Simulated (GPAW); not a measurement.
# BiTe (Fm-3m) in GPAW: further runs, part 2 of 2

GPAW 26.7.0. Earlier steps stand in the parts before.

**3. Relaxation of cell and atoms, PBEsol+D3**

run.py reads:

```python
from ase import Atoms
from ase.calculators.mixing import SumCalculator
from ase.filters import FrechetCellFilter
from ase.io import write
from ase.optimize import BFGS
from dftd3.ase import DFTD3
from gpaw import GPAW, PW, setup_paths

setup_paths.insert(0, '.')

atoms = Atoms(['Bi', 'Te'],
              cell=[[0.0, 3.235, 3.235],
                    [3.235, 0.0, 3.235],
                    [3.235, 3.235, 0.0]],
              scaled_positions=[[0.0, 0.0, 0.0],
                                [0.5, 0.5, 0.5]],
              pbc=True)

calc = GPAW(mode=PW(600),
            xc='PBEsol',
            kpts={'size': (7, 7, 7), 'gamma': True},
            occupations={'name': 'fermi-dirac', 'width': 0.05},
            nbands=20,
            convergence={'density': 1e-05, 'forces': 0.0001},
            maxiter=150,
            txt='gpaw.txt')
atoms.calc = SumCalculator([calc, DFTD3(method='pbesol', damping='d3zero')])
opt = BFGS(FrechetCellFilter(atoms), trajectory='relax.traj', logfile='-')
done = opt.run(fmax=0.02, steps=60)
calc.write('gs.gpw')
write('result.traj', atoms)
print('Converged:', done)
print('Cell:', atoms.cell.cellpar().round(4))
print('Volume:', round(atoms.get_volume(), 4))
print(atoms.get_scaled_positions().round(5))
```

Potentials or basis: PAW data sets generated in the run's folder for this functional, pw.

Launch:

```sh
$ gpaw-setup -f PBEsol Bi Te
$ OMP_NUM_THREADS=1 python run.py
```

gpaw.txt:

```text
__  _  _
 | _ |_)|_||  |
 |__||  | ||/\| - 26.7.0

Input parameters:
  mode=PW(ecut=600.0),
  convergence={'density': 1e-05, 'forces': 0.0001},
  kpts=MonkhorstPack(size=(7, 7, 7), gamma=True),
  maxiter=150,
  nbands=20,
  occupations=Occupations(name='fermi-dirac', width=0.05),
  xc=XC(name='PBEsol')

Diagonalizing LCAO Hamiltonian
Converting LCAO to pw mode

                 Te

       Bi

Atoms  # Å, Bohr magnetons
|   | symbol |        x |        y |        z |    initial magnetic moments |
|---|--------|----------|----------|----------|-----------------------------|
| 0 |     Bi | 0.000000 | 0.000000 | 0.000000 | ( 0.0000,  0.0000,  0.0000) |
| 1 |     Te | 3.235000 | 3.235000 | 3.235000 | ( 0.0000,  0.0000,  0.0000) |

Unit cell  # Å
| periodic |        x |        y |        z |  lengths |    angles |
|----------|----------|----------|----------|----------|-----------|
|      yes | 0.000000 | 3.235000 | 3.235000 | 4.574981 | 60.000000 |
|      yes | 3.235000 | 0.000000 | 3.235000 | 4.574981 | 60.000000 |
|      yes | 3.235000 | 3.235000 | 0.000000 | 4.574981 | 60.000000 |

Number of symmetries: 48
Symmetry operations  # r_c * U_cc + t_c -> r_c
|    | kind |            matrix            |
|----|------|------------------------------|
|  0 |  σ   |  1, 0, 0,  1, 0,-1,  1,-1, 0 |
|  1 |  C2  |  1, 0, 0,  1,-1, 0,  1, 0,-1 |
|  2 |  E   |  1, 0, 0,  0, 1, 0,  0, 0, 1 |
|  3 |  σ   |  1, 0, 0,  0, 0, 1,  0, 1, 0 |
|  4 |  C4  |  1, 0,-1,  1, 0, 0,  1,-1, 0 |
|  5 |  S6  |  1, 0,-1,  1,-1, 0,  1, 0, 0 |
|  6 |  σ   |  1, 0,-1,  0, 1,-1,  0, 0,-1 |
|  7 |  C3  |  1, 0,-1,  0, 0,-1,  0, 1,-1 |
|  8 |  S6  |  1,-1, 0,  1, 0, 0,  1, 0,-1 |
[... 232 lines left out ...]
Stress tensor  # eV/Ang^3
|         x |         y |         z |
|-----------|-----------|-----------|
|  0.011007 | -0.000000 | -0.000000 |
| -0.000000 |  0.011007 |  0.000000 |
| -0.000000 |  0.000000 |  0.011007 |

Forces  # eV/Ang
|        x |       y |       z |
|----------|---------|---------|
|  0.00000 | 0.00000 | 0.00000 |  # Bi   0
[... 23 lines left out ...]
|    | kind |            matrix            |
|----|------|------------------------------|
|  0 |  σ   |  1, 0, 0,  1, 0,-1,  1,-1, 0 |
|  1 |  C2  |  1, 0, 0,  1,-1, 0,  1, 0,-1 |
|  2 |  E   |  1, 0, 0,  0, 1, 0,  0, 0, 1 |
|  3 |  σ   |  1, 0, 0,  0, 0, 1,  0, 1, 0 |
|  4 |  C4  |  1, 0,-1,  1, 0, 0,  1,-1, 0 |
|  5 |  S6  |  1, 0,-1,  1,-1, 0,  1, 0, 0 |
|  6 |  σ   |  1, 0,-1,  0, 1,-1,  0, 0,-1 |
|  7 |  C3  |  1, 0,-1,  0, 0,-1,  0, 1,-1 |
|  8 |  S6  |  1,-1, 0,  1, 0, 0,  1, 0,-1 |
[... 249 lines left out ...]
       Bi

Atoms  # Å, Bohr magnetons
|   | symbol |         x |        y |         z |    initial magnetic moments |
|---|--------|-----------|----------|-----------|-----------------------------|
| 0 |     Bi | -0.000000 | 0.000000 | -0.000000 | ( 0.0000,  0.0000,  0.0000) |
| 1 |     Te |  3.172575 | 3.172575 |  3.172575 | ( 0.0000,  0.0000,  0.0000) |

Unit cell  # Å
| periodic |         x |        y |        z |  lengths |    angles |
|----------|-----------|----------|----------|----------|-----------|
|      yes | -0.000000 | 3.172575 | 3.172575 | 4.486698 | 60.000000 |
|      yes |  3.172575 | 0.000000 | 3.172575 | 4.486698 | 60.000000 |
|      yes |  3.172575 | 3.172575 | 0.000000 | 4.486698 | 60.000000 |

Number of symmetries: 48
Symmetry operations  # r_c * U_cc + t_c -> r_c
|    | kind |            matrix            |
|----|------|------------------------------|
|  0 |  σ   |  1, 0, 0,  1, 0,-1,  1,-1, 0 |
|  1 |  C2  |  1, 0, 0,  1,-1, 0,  1, 0,-1 |
|  2 |  E   |  1, 0, 0,  0, 1, 0,  0, 0, 1 |
|  3 |  σ   |  1, 0, 0,  0, 0, 1,  0, 1, 0 |
|  4 |  C4  |  1, 0,-1,  1, 0, 0,  1,-1, 0 |
|  5 |  S6  |  1, 0,-1,  1,-1, 0,  1, 0, 0 |
|  6 |  σ   |  1, 0,-1,  0, 1,-1,  0, 0,-1 |
|  7 |  C3  |  1, 0,-1,  0, 0,-1,  0, 1,-1 |
|  8 |  S6  |  1,-1, 0,  1, 0, 0,  1, 0,-1 |
[... 249 lines left out ...]
       Bi

Atoms  # Å, Bohr magnetons
|   | symbol |         x |         y |         z |    initial magnetic moments |
|---|--------|-----------|-----------|-----------|-----------------------------|
| 0 |     Bi | -0.000000 | -0.000000 | -0.000000 | ( 0.0000,  0.0000,  0.0000) |
| 1 |     Te |  3.175858 |  3.175858 |  3.175858 | ( 0.0000,  0.0000,  0.0000) |

Unit cell  # Å
| periodic |        x |        y |        z |  lengths |    angles |
|----------|----------|----------|----------|----------|-----------|
|      yes | 0.000000 | 3.175858 | 3.175858 | 4.491342 | 60.000000 |
|      yes | 3.175858 | 0.000000 | 3.175858 | 4.491342 | 60.000000 |
|      yes | 3.175858 | 3.175858 | 0.000000 | 4.491342 | 60.000000 |

Number of symmetries: 48
Symmetry operations  # r_c * U_cc + t_c -> r_c
|    | kind |            matrix            |
|----|------|------------------------------|
|  0 |  σ   |  1, 0, 0,  1, 0,-1,  1,-1, 0 |
|  1 |  C2  |  1, 0, 0,  1,-1, 0,  1, 0,-1 |
|  2 |  E   |  1, 0, 0,  0, 1, 0,  0, 0, 1 |
|  3 |  σ   |  1, 0, 0,  0, 0, 1,  0, 1, 0 |
|  4 |  C4  |  1, 0,-1,  1, 0, 0,  1,-1, 0 |
|  5 |  S6  |  1, 0,-1,  1,-1, 0,  1, 0, 0 |
|  6 |  σ   |  1, 0,-1,  0, 1,-1,  0, 0,-1 |
|  7 |  C3  |  1, 0,-1,  0, 0,-1,  0, 1,-1 |
|  8 |  S6  |  1,-1, 0,  1, 0, 0,  1, 0,-1 |
[... 230 lines left out ...]
Stress tensor  # eV/Ang^3
|         x |         y |         z |
|-----------|-----------|-----------|
| -0.006787 | -0.000000 |  0.000000 |
| -0.000000 | -0.006787 |  0.000000 |
|  0.000000 |  0.000000 | -0.006787 |

Forces  # eV/Ang
|        x |       y |        z |
|----------|---------|----------|
| -0.00000 | 0.00000 | -0.00000 |  # Bi   0
|  0.00000 | 0.00000 | -0.00000 |  # Te   1

# Writing to gs.gpw (mode='')
```

stdout:

```text
Step          Energy          fmax
BFGS:    0       -9.289862        0.598075
BFGS:    1       -9.303333        0.466953
BFGS:    2       -9.323152        0.034063
BFGS:    3       -9.323257        0.001770
Converged: True
Cell: [ 4.4913  4.4913  4.4913 60.     60.     60.    ]
Volume: 64.0639
[[0.  0.  0. ]
 [0.5 0.5 0.5]]
```

What came out:

| Quantity | Value |
| --- | --- |
| Free energy | -9.3341 eV |
| Relaxed volume | 32.03 Å³/atom |
| Relaxed cell | a = 4.491 Å, b = 4.491 Å, c = 4.491 Å, α = 60.00°, β = 60.00°, γ = 60.00° |
| Space group after relaxing (to 0.05 Å) | Fm-3m (No. 225) |
| Energy gained by relaxing | 16.7 meV/atom |
| Ionic steps | 4 |
| Pressure after relaxing | 0.0 GPa |
| Band gap on the k mesh | none (metal or under the smearing width) |
| Dispersion energy per atom | -0.257 eV |

The path:
| step | energy change (eV) | largest force (eV/Å) | pressure (GPa) | volume (Å³) |
| --- | --- | --- | --- | --- |
| 1 | 0.0000 | 0.0000 | -2.83 | 67.71 |
| 2 | -0.0135 | 0.0000 | -2.24 | 66.85 |
| 3 | -0.0333 | 0.0000 | 0.17 | 63.87 |
| 4 | -0.0334 | 0.0000 | -0.01 | 64.06 |

Final structure:
```
Bi Te
1.0
     0.00000    3.17586    3.17586
     3.17586    0.00000    3.17586
     3.17586    3.17586    0.00000
Bi Te
1 1
Cartesian
  0.0000 0.0000 0.0000
  3.1759 3.1759 3.1759
```

Caveat: the real-space grid changes only in steps as the cell moves; spin-orbit coupling is left out, which moves the levels of the heavy elements; pairwise dispersion overbinds metals, which lowers pressure and volume.

**4. Relaxation of cell and atoms, PBEsol+D3(BJ)**

run.py: that of step 3 with these lines changed.

```diff
@@ -26,3 +26,3 @@
             txt='gpaw.txt')
-atoms.calc = SumCalculator([calc, DFTD3(method='pbesol', damping='d3zero')])
+atoms.calc = SumCalculator([calc, DFTD3(method='pbesol', damping='d3bj')])
 opt = BFGS(FrechetCellFilter(atoms), trajectory='relax.traj', logfile='-')
```

Launch:

```sh
$ gpaw-setup -f PBEsol Bi Te
$ OMP_NUM_THREADS=1 python run.py
```

Hardware: 1 thread of Intel Xeon Platinum 8259CL at 2.50GHz (Skylake/Cascade Lake), shared host.

The run converged. Its results:

* Free energy: -9.7659 eV
* Relaxed volume: 31.33 Å³/atom
* Relaxed cell: a = 4.458 Å, b = 4.458 Å, c = 4.458 Å, α = 60.00°, β = 60.00°, γ = 60.00°
* Space group after relaxing (to 0.05 Å): Fm-3m (No. 225)
* Energy gained by relaxing: 32.7 meV/atom
* Ionic steps: 4
* Pressure after relaxing: 0.0 GPa
* Band gap on the k mesh: none (metal or under the smearing width)
* Dispersion energy per atom: -0.480 eV

Step by step:
```csv
step,energy change (eV),largest force (eV/Å),pressure (GPa),volume (Å³)
1,0.0000,0.0000,-3.87,67.71
2,-0.0254,0.0000,-3.12,66.54
3,-0.0649,0.0000,0.37,62.24
4,-0.0653,0.0000,-0.03,62.65
```

Final structure:
```xyz
2
Lattice="0.0000 3.1524 3.1524 3.1524 0.0000 3.1524 3.1524 3.1524 0.0000" Properties=species:S:1:pos:R:3 pbc="T T T"
Bi    0.0000    0.0000    0.0000
Te    3.1524    3.1524    3.1524
```

Levels at points of the mesh, in eV from the Fermi level:
| k point | band 7 | band 8 | band 9 | band 10 | band 11 | band 12 | band 13 | band 14 |
| --- | --- | --- | --- | --- | --- | --- | --- | --- |
| (0.00, 0.00, 0.00) | -7.78 | -2.80 | -2.80 | -2.80 | 2.26 | 2.26 | 2.26 | 4.48 |

Caveat: the real-space grid changes only in steps as the cell moves; spin-orbit coupling is left out, which moves the levels of the heavy elements; pairwise dispersion overbinds metals, which lowers pressure and volume.

**5. The runs side by side**

```tsv
level	gap on the mesh (eV)	pressure (GPa)	relaxed volume (Å³/atom)
PBEsol	none	0.1	32.62
PBEsol+D3	none	0.0	32.03
PBEsol+D3(BJ)	none	0.0	31.33
```

Alike in all rows: task relaxation of cell and atoms; potentials or basis PAW data sets generated in the run's folder for this functional, pw; no spin polarisation; cell relaxed; k mesh 7 × 7 × 7; cutoff (eV) 600; smearing fermi-dirac 0.05 eV.

Caveats: the real-space grid changes only in steps as the cell moves; spin-orbit coupling is left out, which moves the levels of the heavy elements; pairwise dispersion overbinds metals, which lowers pressure and volume (some runs).

Total energies depend on the potentials used, so only differences within one code and one set of settings carry meaning.
